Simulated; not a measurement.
**C₂H₅GeO radical: single points with varied inputs**

How do the results and run time of C₂H₅GeO radical respond when the settings are drawn wide?

The runs use an electronic-structure code, Gaussian basis; the settings change from run to run.

### Step 1. The geometry

An earlier PBE0-D4 in a triple-zeta def2 set relaxation fixed the geometry.

SMILES `[CH]=[CH][GeH2][OH]`, 9 atoms, charge 0, spin multiplicity 2.

Atoms are counted from 1 here; the program's logs count them from 0.

Bond lengths: C1–C2 1.299 Å, C1–H5 1.082 Å, C2–Ge3 1.950 Å, C2–H6 1.096 Å, Ge3–O4 1.784 Å, Ge3–H7 1.534 Å, Ge3–H8 1.539 Å, O4–H9 0.960 Å. Angles: C2–C1–H5 140.1°, C1–C2–Ge3 121.0°, C1–C2–H6 121.5°, Ge3–C2–H6 117.5°, C2–Ge3–O4 109.2°, C2–Ge3–H7 111.7°, C2–Ge3–H8 109.0°, O4–Ge3–H7 103.4°, O4–Ge3–H8 110.7°, H7–Ge3–H8 112.8°, Ge3–O4–H9 112.2°.

Coordinates:

```xyz
9
C2H5GeO
C    -0.1929    1.2417   -1.4888
C     0.3169    0.9170   -0.3390
Ge    0.3165   -0.9344    0.2742
O    -0.6288   -1.0539    1.7828
H    -0.3578    2.1133   -2.1077
H     0.7533    1.6700    0.3264
H     1.7185   -1.3913    0.6972
H    -0.2952   -1.8238   -0.8223
H    -1.5418   -0.7849    1.6602
```

### Step 2. LC-wPBE/aug-cc-pVDZ

Input file in.yaml:

```yaml
crystal:
  periodic: [false, false, false]
  atoms:
    - {symbol: C, position_ang: [-0.192891, 1.241694, -1.488838]}
    - {symbol: C, position_ang: [0.316854, 0.916980, -0.338968]}
    - {symbol: Ge, position_ang: [0.316531, -0.934397, 0.274166]}
    - {symbol: O, position_ang: [-0.628772, -1.053944, 1.782841]}
    - {symbol: H, position_ang: [-0.357768, 2.113314, -2.107659]}
    - {symbol: H, position_ang: [0.753264, 1.669993, 0.326408]}
    - {symbol: H, position_ang: [1.718527, -1.391286, 0.697174]}
    - {symbol: H, position_ang: [-0.295204, -1.823772, -0.822282]}
    - {symbol: H, position_ang: [-1.541842, -0.784881, 1.660161]}
basis:
  gaussian: {orbitals: aug-cc-pVDZ}
magnetization: {spin_polarized: true, initial_magnetization: 1}
hamiltonian: {xc: {name: LC-wPBE}}
```

Run with:

```sh
dft run in.yaml --threads 4 --pin off --events-out ev --progress --plain --max-ram 10444MiB
```

The log of the run:

```text
Functional definition: LC-wPBE
  name "LC-wPBE"
  cite "Vydrov & Scuseria, J. Chem. Phys. 125, 234109 (2006) doi:10.1063/1.2409292"
  cite "Heyd & Scuseria, J. Chem. Phys. 120, 7274 (2004) doi:10.1063/1.1668634"
  cite "Ernzerhof & Perdew, J. Chem. Phys. 109, 3313 (1998) doi:10.1063/1.476928"
  cite "Perdew, Burke & Ernzerhof, Phys. Rev. Lett. 77, 3865 (1996) doi:10.1103/PhysRevLett.77.3865"
  parent pbe
  parameter omega = 0.4/bohr
  exchange = pbe_x_sr(omega) + exact_x_lr(omega)
  correlation = pbe_c
1394 factors; their error is unknown
731 factors; integrals over basis functions are off by at most 9.8e-6 eV
mean field evaluation 1: about -60701.4465 eV, gradient 3.9e1 eV
mean field evaluation 2: about -60701.7092 eV, gradient 4.1e1 eV
mean field evaluation 4: about -60707.8182 eV, gradient 1.6e0 eV
mean field evaluation 8: about -60707.8589 eV, gradient 2.0e-1 eV
mean field evaluation 16: about -60707.8170 eV, gradient 1.6e-3 eV
mean field -60707.81695295 eV, -2230.9711237848 hartree, gradient 3.2e-5 eV, S^2 0.767447; 0 other end points of the search recorded, 0 dependent functions left out
reference -60707.81695297 eV, -2230.9711237853 hartree; 29, 28 occupied and 121, 122 virtual orbitals, 1394 factors
Total energy: -60707.81695297 eV, -2230.9711237853 hartree
```

Run time: 4 s. Hardware: 4 threads of Arm Neoverse V2, shared host.

⟨S²⟩ 0.767.

### Step 3. PBE/aug-cc-pVTZ

This run has multiplicity 4, coordinates scaled by 0.92.

Input file in.yaml:

```yaml
crystal:
  periodic: [false, false, false]
  atoms:
    - {symbol: C, position_ang: [-0.177459, 1.142358, -1.369731]}
    - {symbol: C, position_ang: [0.291506, 0.843622, -0.311851]}
    - {symbol: Ge, position_ang: [0.291209, -0.859645, 0.252233]}
    - {symbol: O, position_ang: [-0.578471, -0.969629, 1.640214]}
    - {symbol: H, position_ang: [-0.329146, 1.944249, -1.939046]}
    - {symbol: H, position_ang: [0.693003, 1.536393, 0.300295]}
    - {symbol: H, position_ang: [1.581045, -1.279983, 0.641400]}
    - {symbol: H, position_ang: [-0.271588, -1.677870, -0.756499]}
    - {symbol: H, position_ang: [-1.418495, -0.722091, 1.527348]}
basis:
  gaussian: {orbitals: aug-cc-pVTZ}
magnetization: {spin_polarized: true, initial_magnetization: 3}
hamiltonian: {xc: {name: PBE}}
```

Launched as before.

The log of the run:

```text
Functional definition: PBE
  name "PBE"
  cite "Perdew, Burke & Ernzerhof, Phys. Rev. Lett. 77, 3865 (1996) doi:10.1103/PhysRevLett.77.3865"
  parent pbe
  parameter kappa = 0.804
  parameter beta = 0.06672455060314922
  exchange = pbe_x(kappa = kappa, mu = beta*pi^2/3)
  correlation = pbe_c(beta = beta)
1368 factors; their error is unknown
mean field evaluation 1: about -60670.6914 eV, gradient 7.9e1 eV
mean field evaluation 2: about -60423.1604 eV, gradient 1.7e2 eV
mean field evaluation 4: about -60678.6614 eV, gradient 6.0e1 eV
mean field evaluation 8: about -60699.6785 eV, gradient 1.6e0 eV
mean field evaluation 16: about -60699.6619 eV, gradient 6.3e-3 eV
mean field evaluation 32: about -60696.4782 eV, gradient 1.2e1 eV
mean field -60699.66189400 eV, -2230.6714308959 hartree, gradient 1.1e-5 eV, S^2 3.755958; 6 other end points of the search recorded, 0 dependent functions left out
reference -60699.66198948 eV, -2230.6714344049 hartree; 30, 27 occupied and 282, 285 virtual orbitals, 1368 factors
Total energy: -60699.66198948 eV, -2230.6714344049 hartree
```

It took 15 s on 4 threads of Arm Neoverse V2, shared host; peak memory 0.89 GiB.

⟨S²⟩ 3.756.

### Step 4. PBE0/def2-mTZVP

Input file in.yaml:

```yaml
crystal:
  periodic: [false, false, false]
  atoms:
    - {symbol: C, position_ang: [-0.192891, 1.241694, -1.488838]}
    - {symbol: C, position_ang: [0.316854, 0.916980, -0.338968]}
    - {symbol: Ge, position_ang: [0.316531, -0.934397, 0.274166]}
    - {symbol: O, position_ang: [-0.628772, -1.053944, 1.782841]}
    - {symbol: H, position_ang: [-0.357768, 2.113314, -2.107659]}
    - {symbol: H, position_ang: [0.753264, 1.669993, 0.326408]}
    - {symbol: H, position_ang: [1.718527, -1.391286, 0.697174]}
    - {symbol: H, position_ang: [-0.295204, -1.823772, -0.822282]}
    - {symbol: H, position_ang: [-1.541842, -0.784881, 1.660161]}
basis:
  gaussian: {orbitals: def2-mTZVP}
magnetization: {spin_polarized: true, initial_magnetization: 1}
hamiltonian: {xc: {name: PBE0}}
output: {forces: true}
```

Launched as before.

The log of the run, shortened:

```text
Functional definition: PBE0
  name "PBE0"
  cite "Adamo & Barone, J. Chem. Phys. 110, 6158 (1999) doi:10.1063/1.478522"
  cite "Perdew, Burke & Ernzerhof, Phys. Rev. Lett. 77, 3865 (1996) doi:10.1103/PhysRevLett.77.3865"
  parent pbe
[...]
1081 factors; integrals over basis functions are off by at most 1.1e-3 eV
[...]
mean field -60707.54496457 eV, -2230.9611283959 hartree, gradient 4.9e-5 eV, S^2 0.763553; 0 other end points of the search recorded, 0 dependent functions left out
[...]
reference -60707.54499531 eV, -2230.9611295256 hartree; 29, 28 occupied and 84, 85 virtual orbitals, 1081 factors
Total energy: -60707.54499531 eV, -2230.9611295256 hartree
Atom 0 at    -0.192891     1.241694    -1.488838 Å, force    -0.035657     0.016145    -0.081633 eV/Å
Atom 1 at     0.316854     0.916980    -0.338968 Å, force     0.037391     0.017933     0.011479 eV/Å
Atom 2 at     0.316531    -0.934397     0.274166 Å, force     0.041368    -0.006034    -0.059191 eV/Å
Atom 3 at    -0.628772    -1.053944     1.782841 Å, force     0.102565    -0.071094     0.116290 eV/Å
Atom 4 at    -0.357768     2.113314    -2.107659 Å, force     0.003867     0.015068     0.006696 eV/Å
Atom 5 at     0.753264     1.669993     0.326408 Å, force     0.003359     0.015360     0.014569 eV/Å
Atom 6 at     1.718527    -1.391286     0.697174 Å, force     0.017605    -0.013753     0.004895 eV/Å
Atom 7 at    -0.295204    -1.823772    -0.822282 Å, force     0.005599    -0.021402    -0.017519 eV/Å
Atom 8 at    -1.541842    -0.784881     1.660161 Å, force    -0.176097     0.047775     0.004415 eV/Å
Dipole moment:    -0.073275     0.279052    -0.229381 e Å
```

Run time: 2.5 s. Hardware: 4 threads of Arm Neoverse V2, shared host.

Largest force 0.183 eV/Å, dipole 1.77 D, ⟨S²⟩ 0.764.

### Step 5. PBE0-DH/def2-SVPD

This run has high accuracy.

in.yaml: that of step 4 with these lines changed.

```diff
@@ -13,5 +13,6 @@
 basis:
-  gaussian: {orbitals: def2-mTZVP}
+  gaussian: {orbitals: def2-SVPD}
 magnetization: {spin_polarized: true, initial_magnetization: 1}
-hamiltonian: {xc: {name: PBE0}}
+hamiltonian: {xc: {name: PBE0-DH}}
+accuracy: high
 output: {forces: true}
```

Same command.

The log of the run, shortened:

```text
Functional definition: PBE0-DH
  name "PBE0-DH"
  cite "Brémond & Adamo, J. Chem. Phys. 135, 024106 (2011) doi:10.1063/1.3604569"
  cite "Perdew, Burke & Ernzerhof, Phys. Rev. Lett. 77, 3865 (1996) doi:10.1103/PhysRevLett.77.3865"
[...]
2810 factors; integrals over basis functions are off by at most 4.5e-9 eV
[...]
mean field -60690.37482535 eV, -2230.3301374181 hartree, gradient 8.8e-8 eV, S^2 0.776153; 0 other end points of the search recorded, 0 dependent functions left out
12 core orbitals not correlated: weight in the atoms' cores, before any rotation towards them, 1.000 or more for the frozen orbitals, at most 0.000 for the correlated occupied ones
reference -60690.37482783 eV, -2230.3301375090 hartree; 17, 16 occupied and 112, 113 virtual orbitals, 2810 factors
second order -23.15193111 eV of doubles, -0.00000000 eV of singles
[...]
Total energy: -60693.26881921 eV, -2230.4364897310 hartree
Atom 0 at    -0.192891     1.241694    -1.488838 Å, force    -0.211889     0.018830    -0.449909 eV/Å
Atom 1 at     0.316854     0.916980    -0.338968 Å, force     0.174848    -0.391405     0.510867 eV/Å
Atom 2 at     0.316531    -0.934397     0.274166 Å, force     0.191291    -0.016573    -0.171480 eV/Å
Atom 3 at    -0.628772    -1.053944     1.782841 Å, force    -0.195854     0.052967    -0.053894 eV/Å
Atom 4 at    -0.357768     2.113314    -2.107659 Å, force    -0.017751     0.144094    -0.085015 eV/Å
Atom 5 at     0.753264     1.669993     0.326408 Å, force     0.051693     0.128789     0.061591 eV/Å
Atom 6 at     1.718527    -1.391286     0.697174 Å, force    -0.119842     0.035799    -0.036253 eV/Å
Atom 7 at    -0.295204    -1.823772    -0.822282 Å, force     0.045069     0.076343     0.106484 eV/Å
Atom 8 at    -1.541842    -0.784881     1.660161 Å, force     0.082435    -0.048844     0.117608 eV/Å
Dipole moment:    -0.071088     0.277882    -0.266975 e Å
```

Run time: 34 s. Hardware: 4 threads of Arm Neoverse V2, shared host; peak memory 1.1 GiB.

Largest force 0.667 eV/Å, dipole 1.88 D, ⟨S²⟩ 0.776.

### Step 6. PBE-QIDH/def2-TZVPP

Set apart from the defaults: charge -1, multiplicity 1, atoms shaken by 0.15 Å, relativity set to none.

Input file in.yaml:

```yaml
crystal:
  periodic: [false, false, false]
  atoms:
    - {symbol: C, position_ang: [-0.197913, 1.155641, -1.504818]}
    - {symbol: C, position_ang: [0.330408, 1.124045, -0.201244]}
    - {symbol: Ge, position_ang: [0.150849, -0.953257, 0.330839]}
    - {symbol: O, position_ang: [-0.874018, -1.246451, 1.657019]}
    - {symbol: H, position_ang: [-0.438556, 2.013090, -2.216379]}
    - {symbol: H, position_ang: [0.547819, 1.551786, 0.090624]}
    - {symbol: H, position_ang: [1.741475, -1.548240, 0.576241]}
    - {symbol: H, position_ang: [-0.639141, -1.759484, -0.722689]}
    - {symbol: H, position_ang: [-1.662385, -0.454220, 1.698933]}
basis:
  gaussian: {orbitals: def2-TZVPP}
total_charge: -1
hamiltonian: {xc: {name: PBE-QIDH}, pseudopotentials: {relativity: none}}
```

The command is unchanged.

The log of the run, shortened:

```text
Functional definition: PBE-QIDH
  name "PBE-QIDH"
  cite "Brémond, Sancho-García, Pérez-Jiménez & Adamo, J. Chem. Phys. 141, 031101 (2014) doi:10.1063/1.4890314"
  cite "Perdew, Burke & Ernzerhof, Phys. Rev. Lett. 77, 3865 (1996) doi:10.1103/PhysRevLett.77.3865"
[...]
1277 factors; integrals over basis functions are off by at most 1.0e-3 eV
[...]
mean field -60672.23319591 eV, -2229.6634448331 hartree, gradient 8.3e-6 eV, S^2 0.000000; 0 other end points of the search recorded, 0 dependent functions left out
12 core orbitals not correlated: weight in the atoms' cores, before any rotation towards them, 1.000 or more for the frozen orbitals, at most 0.000 for the correlated occupied ones
reference -60672.23320742 eV, -2229.6634452558 hartree; 17, 17 occupied and 182, 182 virtual orbitals, 1277 factors
second order -25.98562938 eV of doubles, -0.00000000 eV of singles
Total energy: -60680.89508388 eV, -2229.9817633445 hartree
```

Run time: 4.2 s. Hardware: 4 threads of Arm Neoverse V2, shared host; peak memory 0.49 GiB.

### Step 7. SVWN5/6-31G*

Options: multiplicity 4, the search for lower states set to off.

Input file in.yaml:

```yaml
crystal:
  periodic: [false, false, false]
  atoms:
    - {symbol: C, position_ang: [-0.192891, 1.241694, -1.488838]}
    - {symbol: C, position_ang: [0.316854, 0.916980, -0.338968]}
    - {symbol: Ge, position_ang: [0.316531, -0.934397, 0.274166]}
    - {symbol: O, position_ang: [-0.628772, -1.053944, 1.782841]}
    - {symbol: H, position_ang: [-0.357768, 2.113314, -2.107659]}
    - {symbol: H, position_ang: [0.753264, 1.669993, 0.326408]}
    - {symbol: H, position_ang: [1.718527, -1.391286, 0.697174]}
    - {symbol: H, position_ang: [-0.295204, -1.823772, -0.822282]}
    - {symbol: H, position_ang: [-1.541842, -0.784881, 1.660161]}
basis:
  gaussian: {orbitals: "6-31G*"}
magnetization: {spin_polarized: true, initial_magnetization: 3}
hamiltonian: {xc: {name: SVWN5}}
scf: {lower_state_search: off}
output: {forces: true}
```

The command is unchanged.

The log of the run, shortened:

```text
Functional definition: SVWN5
  name "SVWN5"
  cite "Dirac, Proc. Camb. Phil. Soc. 26, 376 (1930) doi:10.1017/S0305004100016108"
  cite "Slater, Phys. Rev. 81, 385 (1951) doi:10.1103/PhysRev.81.385"
  cite "Vosko, Wilk & Nusair, Can. J. Phys. 58, 1200 (1980) doi:10.1139/p80-159"
[...]
1048 factors; their error is unknown
[...]
mean field -60584.86775695 eV, -2226.4528241698 hartree, gradient 3.5e-6 eV, S^2 3.754559; 0 other end points of the search recorded, 0 dependent functions left out
[...]
reference -60584.86779343 eV, -2226.4528255103 hartree; 30, 27 occupied and 60, 63 virtual orbitals, 1048 factors
Total energy: -60584.86779343 eV, -2226.4528255103 hartree
Atom 0 at    -0.192891     1.241694    -1.488838 Å, force    -3.720012     2.457056    -8.171838 eV/Å
Atom 1 at     0.316854     0.916980    -0.338968 Å, force     3.376197    -3.392841     7.862965 eV/Å
Atom 2 at     0.316531    -0.934397     0.274166 Å, force     0.198058     0.933978    -0.488122 eV/Å
Atom 3 at    -0.628772    -1.053944     1.782841 Å, force     0.892299    -0.438291     0.808474 eV/Å
Atom 4 at    -0.357768     2.113314    -2.107659 Å, force    -0.048954     0.200053    -0.243550 eV/Å
Atom 5 at     0.753264     1.669993     0.326408 Å, force     0.203722     0.077178     0.460105 eV/Å
Atom 6 at     1.718527    -1.391286     0.697174 Å, force     0.128607    -0.122221     0.223921 eV/Å
Atom 7 at    -0.295204    -1.823772    -0.822282 Å, force    -0.050278    -0.071780    -0.165798 eV/Å
Atom 8 at    -1.541842    -0.784881     1.660161 Å, force    -0.979641     0.356868    -0.286157 eV/Å
Dipole moment:    -0.111622     0.285130    -0.148783 e Å
Checks for a lower state left out: stability, starts, cluster_reference, orbital_swaps, neighbouring_geometries, increment
```

It took 0.65 s on 4 threads of Arm Neoverse V2, shared host.

Largest force 9.309 eV/Å, dipole 1.64 D, ⟨S²⟩ 3.755.

### Step 8. r2SCAN50/x2c-TZVPPall

This run has charge +1, multiplicity 1, D4 dispersion.

in.yaml: that of step 7 with these lines changed.

```diff
@@ -13,6 +13,4 @@
 basis:
-  gaussian: {orbitals: "6-31G*"}
-magnetization: {spin_polarized: true, initial_magnetization: 3}
-hamiltonian: {xc: {name: SVWN5}}
-scf: {lower_state_search: off}
-output: {forces: true}
+  gaussian: {orbitals: x2c-TZVPPall}
+total_charge: 1
+hamiltonian: {xc: {name: r2SCAN50}, dispersion: d4}
```

The command is unchanged.

The log of the run, shortened:

```text
Functional definition: r2SCAN50
  name "r2SCAN50"
  cite "Bursch, Neugebauer, Ehlert & Grimme, J. Chem. Phys. 156, 134105 (2022) doi:10.1063/5.0086040"
  cite "Furness, Kaplan, Ning, Perdew & Sun, J. Phys. Chem. Lett. 11, 8208 (2020) doi:10.1021/acs.jpclett.0c02405"
  cite "Furness, Kaplan, Ning, Perdew & Sun, J. Phys. Chem. Lett. 11, 9248 (2020) doi:10.1021/acs.jpclett.0c03077"
  parent r2scan
[...]
1365 factors; their error is unknown
[...]
mean field -61300.73291533 eV, -2252.7603835092 hartree, gradient 4.5e-5 eV, S^2 0.000000; 0 other end points of the search recorded, 0 dependent functions left out
reference -61300.73292232 eV, -2252.7603837662 hartree; 28, 28 occupied and 183, 183 virtual orbitals, 1365 factors
Total energy: -61300.77607362 eV, -2252.7619695470 hartree
Relativity: scalar
```

It took 4 s on 4 threads of Arm Neoverse V2, shared host.

### Step 9. r2SCANh/def2-SVPD

Set apart from the defaults: restricted open-shell orbitals, a grid of angular degree 47, relativity set to scalar, the search for lower states set to full.

in.yaml: that of step 8 with these lines changed.

```diff
@@ -13,4 +13,5 @@
 basis:
-  gaussian: {orbitals: x2c-TZVPPall}
-total_charge: 1
-hamiltonian: {xc: {name: r2SCAN50}, dispersion: d4}
+  gaussian: {orbitals: def2-SVPD, final_grid: {core_spheres: 20, valence_spheres: 16, degree: 47}}
+magnetization: {spin_polarized: false, initial_magnetization: 1}
+hamiltonian: {xc: {name: r2SCANh}, pseudopotentials: {relativity: scalar}}
+scf: {lower_state_search: full}
```

Same command.

The log of the run, shortened:

```text
Functional definition: r2SCANh
  name "r2SCANh"
  cite "Bursch, Neugebauer, Ehlert & Grimme, J. Chem. Phys. 156, 134105 (2022) doi:10.1063/5.0086040"
  cite "Furness, Kaplan, Ning, Perdew & Sun, J. Phys. Chem. Lett. 11, 8208 (2020) doi:10.1021/acs.jpclett.0c02405"
  cite "Furness, Kaplan, Ning, Perdew & Sun, J. Phys. Chem. Lett. 11, 9248 (2020) doi:10.1021/acs.jpclett.0c03077"
  parent r2scan
[...]
1255 factors; their error is unknown
[...]
mean field -61173.58647775 eV, -2248.0878381113 hartree, gradient 5.0e-5 eV, S^2 0.750000; 5 other end points of the search recorded, 0 dependent functions left out
reference -61173.58649435 eV, -2248.0878387211 hartree; 29, 28 occupied and 112, 113 virtual orbitals, 1255 factors
Total energy: -61173.58649435 eV, -2248.0878387211 hartree
Relativity: scalar
```

Run time: 19 s. Hardware: 4 threads of Arm Neoverse V2, shared host; peak memory 0.63 GiB.

### Step 10. B3LYP/def2-mTZVPP

Set apart from the defaults: restricted open-shell orbitals, D3(BJ) dispersion, high accuracy.

in.yaml: that of step 9 with these lines changed.

```diff
@@ -13,5 +13,6 @@
 basis:
-  gaussian: {orbitals: def2-SVPD, final_grid: {core_spheres: 20, valence_spheres: 16, degree: 47}}
+  gaussian: {orbitals: def2-mTZVPP}
 magnetization: {spin_polarized: false, initial_magnetization: 1}
-hamiltonian: {xc: {name: r2SCANh}, pseudopotentials: {relativity: scalar}}
-scf: {lower_state_search: full}
+hamiltonian: {xc: {name: B3LYP}, dispersion: d3bj}
+accuracy: high
+output: {forces: true}
```

Launched as before.

The log of the run, shortened:

```text
Functional definition: B3LYP
  name "B3LYP"
  cite "Stephens, Devlin, Chabalowski & Frisch, J. Phys. Chem. 98, 11623 (1994) doi:10.1021/j100096a001"
  cite "Becke, Phys. Rev. A 38, 3098 (1988) doi:10.1103/PhysRevA.38.3098"
  cite "Lee, Yang & Parr, Phys. Rev. B 37, 785 (1988) doi:10.1103/PhysRevB.37.785"
  cite "Vosko, Wilk & Nusair, Can. J. Phys. 58, 1200 (1980) doi:10.1139/p80-159"
[...]
2534 factors; integrals over basis functions are off by at most 2.6e-8 eV
[...]
mean field -60721.18419671 eV, -2231.4623609321 hartree, gradient 5.9e-8 eV, S^2 0.750000; 0 other end points of the search recorded, 0 dependent functions left out
[...]
reference -60721.18423734 eV, -2231.4623624254 hartree; 29, 28 occupied and 94, 95 virtual orbitals, 2534 factors
Total energy: -60721.47810516 eV, -2231.4731618686 hartree
Atom 0 at    -0.192891     1.241694    -1.488838 Å, force    -0.013112     0.055071    -0.049732 eV/Å
Atom 1 at     0.316854     0.916980    -0.338968 Å, force     0.014920     0.261241    -0.081042 eV/Å
Atom 2 at     0.316531    -0.934397     0.274166 Å, force     0.298209    -0.250276    -0.324414 eV/Å
Atom 3 at    -0.628772    -1.053944     1.782841 Å, force    -0.098761    -0.072596     0.375926 eV/Å
Atom 4 at    -0.357768     2.113314    -2.107659 Å, force     0.004827    -0.027489     0.020675 eV/Å
Atom 5 at     0.753264     1.669993     0.326408 Å, force    -0.008836    -0.025777    -0.000328 eV/Å
Atom 6 at     1.718527    -1.391286     0.697174 Å, force    -0.023419     0.006160    -0.003604 eV/Å
Atom 7 at    -0.295204    -1.823772    -0.822282 Å, force     0.016171     0.010963     0.021988 eV/Å
Atom 8 at    -1.541842    -0.784881     1.660161 Å, force    -0.190000     0.042703     0.040531 eV/Å
Dipole moment:    -0.056209     0.257329    -0.218714 e Å
```

Wall time 7 s (4 threads of Arm Neoverse V2, shared host); peak memory 0.66 GiB.

Largest force 0.507 eV/Å, dipole 1.64 D.

### Step 11. All runs side by side

```csv
level,charge,multiplicity,geometry,functions,energy (eV),time
LC-wPBE/aug-cc-pVDZ,0,2,relaxed,150,-60707.817,4 s
PBE/aug-cc-pVTZ,0,4,scaled,312,-60699.662,15 s
PBE0/def2-mTZVP,0,2,relaxed,113,-60707.545,2.5 s
PBE0-DH/def2-SVPD,0,2,relaxed,141,-60693.269,34 s
PBE-QIDH/def2-TZVPP,-1,1,shaken,211,-60680.895,4.2 s
SVWN5/6-31G*,0,4,relaxed,90,-60584.868,0.65 s
r2SCAN50/x2c-TZVPPall,1,1,relaxed,211,-61300.776,4 s
r2SCANh/def2-SVPD,0,2,relaxed,141,-61173.586,19 s
B3LYP/def2-mTZVPP,0,2,relaxed,123,-60721.478,7 s
```

### Step 12. What came out

| quantity | value |
| --- | --- |
| runs | 9 |
| quickest | SVWN5/6-31G*, 0.65 s |
| slowest | PBE0-DH/def2-SVPD, 34 s |
| spread of total energies, same state and geometry | 480.3 eV |
| dipole, same state and geometry | 1.64 to 1.88 D |

What this shows: Run time spans a factor of 52, from SVWN5/6-31G* to PBE0-DH/def2-SVPD. The jobs differ in tasks and options as well as level. Some of these runs are scalar-relativistic and others not, which shifts the totals of all-electron atoms past neon by several eV an atom and more; core potentials, where a basis has them, take the core out of the total altogether. At the PBE0-D4/def2-TZVP geometry and in the same state, the sound runs without point charges leave forces up to 0.67 eV/Å (PBE0-DH/def2-SVPD). At that geometry and state the dipole changes by 14 % between the lowest and highest value.
